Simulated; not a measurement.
Molecular dynamics of BH5NCl

The input (input.yaml):

```yaml
accuracy: low
crystal:
  lattice:
    - [-6.770434, 0.0, 0.0]
    - [0.0, -5.982735, 0.0]
    - [0.0, 0.0, 8.37492]
  atoms:
    - { symbol: B, position: [0.01206497, 0.1172292, 0.02067994] }
    - { symbol: B, position: [-0.03190738, 0.85955043, 0.50872974] }
    - { symbol: H, position: [0.836363, 0.14773201, 0.08068771] }
    - { symbol: H, position: [0.11675426, 0.8332307, 0.59429678] }
    - { symbol: H, position: [0.15631244, 0.15924806, 0.11241618] }
    - { symbol: H, position: [0.80388063, 0.82382411, 0.57873264] }
    - { symbol: H, position: [0.01958171, 0.74882174, 0.04930852] }
    - { symbol: H, position: [-0.02331129, 0.21836393, 0.54967284] }
    - { symbol: H, position: [0.20273298, 0.86763395, 0.89465222] }
    - { symbol: H, position: [0.80396355, 0.15277543, 0.38951275] }
    - { symbol: H, position: [0.93035044, 0.83390148, 0.86324638] }
    - { symbol: H, position: [0.10451011, 0.15393739, 0.3732265] }
    - { symbol: "N", position: [0.03727915, 0.87298156, 0.9650123] }
    - { symbol: "N", position: [-0.03363388, 0.10903646, 0.46054346] }
    - { symbol: Cl, position: [0.01688136, 0.31329926, 0.83809276] }
    - { symbol: Cl, position: [-0.00885033, 0.6661061, 0.34199379] }
    - { symbol: B, position: [0.50612156, 0.66995165, 0.01819493] }
    - { symbol: B, position: [0.50498479, 0.36401315, 0.52918396] }
    - { symbol: H, position: [0.35357332, 0.72151926, 0.10093551] }
    - { symbol: H, position: [0.67137436, 0.36643593, 0.61455601] }
    - { symbol: H, position: [0.67113873, 0.73577783, 0.07108773] }
    - { symbol: H, position: [0.3505979, 0.34879019, 0.6100636] }
    - { symbol: H, position: [0.49101907, 0.30694835, 0.08173029] }
    - { symbol: H, position: [0.50416491, 0.72136433, 0.54275623] }
    - { symbol: H, position: [0.65273184, 0.34888866, 0.9105068] }
    - { symbol: H, position: [0.34780546, 0.63991259, 0.37276637] }
    - { symbol: H, position: [0.34368801, 0.37906888, 0.89642904] }
    - { symbol: H, position: [0.6397914, 0.65391592, 0.36046059] }
    - { symbol: "N", position: [0.50241672, 0.41685633, 0.974882] }
    - { symbol: "N", position: [0.49802487, 0.60577978, 0.45551539] }
    - { symbol: Cl, position: [0.49442745, 0.85912285, 0.83234186] }
    - { symbol: Cl, position: [0.49924401, 0.15174752, 0.35839046] }
basis:
  ecutwfc: 420.0
kpoints:
  mp_grid: { grid: [2, 2, 2] }
hamiltonian:
  xc: pbe
  dispersion: d3bj
scf:
  occupations: { method: fermi_dirac, width: 0.05 }
  lower_state_search: "off"
md:
  timestep: 0.5
  n_steps: 160
  ensemble: nvt_langevin
  temperature: 800.0
  initial_velocities: maxwell_boltzmann
  seed: 852249
  friction: 0.05
```

Run as:

```bash
$ dft run input.yaml --threads 1 --pin off --max-ram 3072MiB --backend cpu --events-out ev --progress --plain --runs-dir out
```

It goes on from the last frame of an earlier run, with new velocities.

Output, in part (step lines):

```
md step     0: t =     0.00 fs  T =   775.0 K  F+E_penalty+E_count = -6806.76543303 eV  E_kin = 3.205648 eV  (8 SCF iters)
[... lines left out ...]
```

The steps, from the saved trajectory:

| time (fs) | T (K) | potential energy less start (eV) |
| --- | --- | --- |
| 0.0 | 775 | 0.000 |
| 2.5 | 1086 | -1.440 |
| 5.0 | 1241 | -2.928 |
| 7.5 | 924 | -1.652 |
| 10.0 | 984 | -1.522 |
| 12.5 | 898 | -0.926 |
| 15.0 | 1368 | -3.249 |
| 17.5 | 787 | -1.194 |
| 20.0 | 920 | -2.225 |
| 22.5 | 690 | -1.227 |
| 25.0 | 957 | -2.224 |
| 27.5 | 931 | -2.224 |
| 30.0 | 1140 | -2.995 |
| 32.5 | 753 | -1.745 |
| 35.0 | 887 | -2.335 |
| 37.5 | 839 | -2.402 |
| 40.0 | 861 | -2.844 |
| 42.5 | 824 | -2.549 |
| 45.0 | 919 | -3.039 |
| 47.5 | 916 | -3.135 |
| 50.0 | 921 | -3.189 |
| 52.5 | 907 | -3.344 |
| 55.0 | 747 | -2.750 |
| 57.5 | 713 | -2.395 |
| 60.0 | 769 | -2.352 |
| 62.5 | 795 | -2.633 |
| 65.0 | 874 | -2.726 |
| 67.5 | 840 | -2.700 |
| 70.0 | 729 | -2.579 |
| 72.5 | 750 | -2.466 |
| 75.0 | 622 | -2.284 |
| 77.5 | 742 | -2.583 |
| 80.0 | 798 | -2.864 |

The run went to its last step. A run of 0.08 ps of so small a system gives no equilibrium averages. Limits of this set-up: coarse k mesh, low accuracy level.

Mean squared displacements from the first frame to the last, about the centre of mass: B 0.19 Å², H 0.51 Å², N 0.14 Å², Cl 0.06 Å².

Last frame:

```xyz
32
Lattice="-6.7704 0.0000 0.0000 0.0000 -5.9827 0.0000 0.0000 0.0000 8.3749" Properties=species:S:1:pos:R:3
B 0.344 -0.806 -0.053
B -0.171 -4.940 4.525
H -5.405 -1.000 0.486
H -1.296 -4.872 4.962
H -0.593 -1.195 0.611
H -6.058 -4.314 5.053
H -0.090 -4.806 0.650
H 0.826 -0.757 4.595
H -0.675 -4.815 7.519
H -6.220 -0.015 3.154
H -5.840 -4.716 7.785
H -0.674 -0.864 4.008
N 0.038 -5.208 8.082
N 0.146 -0.328 4.025
Cl 0.123 -1.956 6.743
Cl -0.057 -3.965 2.605
B -3.617 -4.049 0.017
B -3.147 -2.530 4.227
H -2.833 -4.408 0.868
H -3.851 -2.576 5.115
H -4.750 -3.953 0.388
H -2.020 -2.705 4.638
H -3.530 -1.768 0.160
H -3.283 -4.649 3.825
H -3.770 -2.164 7.143
H -2.908 -3.691 2.436
H -2.215 -2.418 7.648
H -4.435 -3.777 2.946
N -3.203 -2.482 7.898
N -3.498 -3.709 3.303
Cl -3.326 -5.302 7.189
Cl -3.457 -0.941 2.932
```

The run took 29 min on 1 thread of Intel(R) Xeon(R) Processor @ 2.50GHz (Skylake/Cascade Lake) (shared host), peak memory 0.7 GiB.
